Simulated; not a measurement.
# SiAsH4+ (singlet): inputs that go wrong

2 inputs are run for SiAsH4+ (singlet) as typed; the log has to tell whether the result can be used and what must change.

Program: an electronic-structure code, Gaussian basis. Level of theory: the settings change from run to run. These are calculated values, not measurements.

23 further runs of the same task are left out: 1 for a known fault of the program, 8 that didn't finish, 14 set aside as unsound or not needed.

## (1) The geometry

The geometry is a PBE0/def2-TZVP stationary point (not a proven minimum) of the parent state, kept for this charge and spin. No spin-orbit coupling is included. The filled d shell of As may be among the frozen orbitals whatever the setting's name suggests; the logs give the count.

6 atoms, charge 1, spin multiplicity 1.

Atoms are counted from 1 here; the program's logs count them from 0.

Bond lengths: Si1–As2 2.356 Å, Si1–H3 1.492 Å, Si1–H4 1.492 Å, As2–H5 1.521 Å, As2–H6 1.521 Å. Angles: As2–Si1–H3 109.0°, As2–Si1–H4 109.0°, H3–Si1–H4 108.3°, Si1–As2–H5 93.9°, Si1–As2–H6 93.9°, H5–As2–H6 93.1°.

Coordinates:

```
Si   -0.12463    0.00000    1.68196
As    0.05778    0.00000   -0.66742
H     0.56178   -1.20997    2.22253
H     0.56178    1.20997    2.22253
H    -0.97279   -1.10400   -0.85059
H    -0.97279    1.10400   -0.85059
```

## (2) Try 1

in.yaml reads:

```yaml
crystal:
  periodic: [false, false, false]
  atoms:
    - {symbol: Si, position_ang: [-0.124629, 0.000001, 1.681959]}
    - {symbol: As, position_ang: [0.057778, 0.000000, -0.667422]}
    - {symbol: H, position_ang: [0.561776, -1.209969, 2.222531]}
    - {symbol: H, position_ang: [0.561775, 1.209971, 2.222530]}
    - {symbol: H, position_ang: [-0.972792, -1.104005, -0.850585]}
    - {symbol: H, position_ang: [-0.972793, 1.104003, -0.850586]}
basis:
  gaussian: {orbitals: cc-pVDZ}
total_charge: 1
magnetization: {spin_polarized: true, initial_magnetization: 0}
hamiltonian: {xc: {name: B3LYP}}
correlation: {method: ccsd_t, electrons: outside_noble_gas}
scf: {lower_state_search: off}
charge: 1
```

Run with:

```console
$ dft run in.yaml --threads 1 --pin off --events-out ev --progress --plain --max-ram 2393MiB
```

Log:

```text
Error: YAML parse error: error: line 17 column 1: unknown field `charge`, expected one of crystal, accuracy, basis, kpoints, hamiltonian, magnetization, projection, total_charge, correlation, batch, efield, external_charges, scf, relax, neb, saddle, md, ramp, phonons, dielectric, real_time, elastic, magnetic_configurations, gw, evaluate, workflow, output, checkpoint, execution
  --> <input>:17:1
   |
15 | correlation: {method: ccsd_t, electrons: outside_noble_gas}
16 | scf: {lower_state_search: off}
17 | charge: 1
   | ^ unknown field `charge`, expected one of crystal, accuracy, basis, kpoints, hamiltonian, magnetization, projection, total_charge, correlation, batch, efield, external_charges, scf, relax, neb, saddle, md, ramp, phonons, dielectric, real_time, elastic, magnetic_configurations, gw, evaluate, workflow, output, checkpoint, execution
```

Run time: 0.03 s. Hardware: 1 thread of Arm Neoverse V2, shared host.

What is wrong: The run was refused. The input holds a key that the program doesn't read here. Cure: remove it or spell it as the reference does.

## (3) Try 2

in.yaml reads:

```yaml
crystal:
  periodic: [false, false, false]
  atoms:
    - {symbol: Si, position_ang: [-0.065954, 0.000001, 0.890093]}
    - {symbol: As, position_ang: [0.030576, 0.000000, -0.353200]}
    - {symbol: H, position_ang: [0.297292, -0.640316, 1.176163]}
    - {symbol: H, position_ang: [0.297291, 0.640317, 1.176163]}
    - {symbol: H, position_ang: [-0.514802, -0.584239, -0.450130]}
    - {symbol: H, position_ang: [-0.514802, 0.584238, -0.450130]}
basis:
  gaussian: {orbitals: def2-SVP}
total_charge: 1
magnetization: {spin_polarized: false}
correlation: {method: mp2, electrons: outside_noble_gas}
output: {forces: true}
```

The command is unchanged.

Log, cut to the lines that bear on the results:

```text
Functional definition: HF
  name "HF"
  cite "Fock, Z. Phys. 61, 126 (1930) doi:10.1007/BF01340294"
  parent pbe
[...]
689 factors; integrals over basis functions are off by at most 3.5e-4 eV
[...]
mean field -68594.01897566 eV, -2520.7837026595 hartree, gradient 2.4e-6 eV, S^2 0.000000; 0 other end points of the search recorded, 0 dependent functions left out
19 core orbitals not correlated: weight in the atoms' cores, before any rotation towards them, 0.993 or more for the frozen orbitals, at most 0.003 for the correlated occupied ones
reference -68594.01897566 eV, -2520.7837026595 hartree; 6, 6 occupied and 45, 45 virtual orbitals, 689 factors
second order -6.10506677 eV of doubles, -0.00000000 eV of singles
[...]
Total energy: -68600.12404243 eV, -2521.0080597252 hartree
Atom 0 at    -0.065954     0.000001     0.890093 Å, force   -73.450671    -0.000009    84.012979 eV/Å
Atom 1 at     0.030576     0.000000    -0.353200 Å, force   129.338457     0.000026  -118.787194 eV/Å
Atom 2 at     0.297292    -0.640316     1.176163 Å, force    34.243829   -64.066314    32.356058 eV/Å
Atom 3 at     0.297291     0.640317     1.176163 Å, force    34.243766    64.066368    32.356017 eV/Å
Atom 4 at    -0.514802    -0.584239    -0.450130 Å, force   -62.187656   -70.850984   -14.968907 eV/Å
Atom 5 at    -0.514802     0.584238    -0.450130 Å, force   -62.187725    70.850914   -14.968952 eV/Å
Dipole moment:    -0.284864    -0.000000     0.214547 e Å
```

Run time: 1.3 s. Hardware: 1 thread of Arm Neoverse V2, shared host.

What is wrong: The run converged, which proves nothing about the input. The coordinates are scaled by the bohr-ångström factor. The shortest distance is 0.79 Å, against 1.49 Å in the geometry of step 1. Its energy belongs to another geometry. Fix: restore the coordinates in ångström.

## (4) How the runs ended

```tsv
try	level	ended	cause	time
1	CCSD(T)/cc-pVDZ	refused	the input holds a key that the program doesn't read here	0.03 s
2	MP2 on RHF/def2-SVP	converged	the coordinates are scaled by the bohr-ångström factor	1.3 s
```

1 refused, 1 converged. The input that converges on a wrong geometry or spin is the dangerous one: no error points at it, so geometry and ⟨S²⟩ have to be checked.
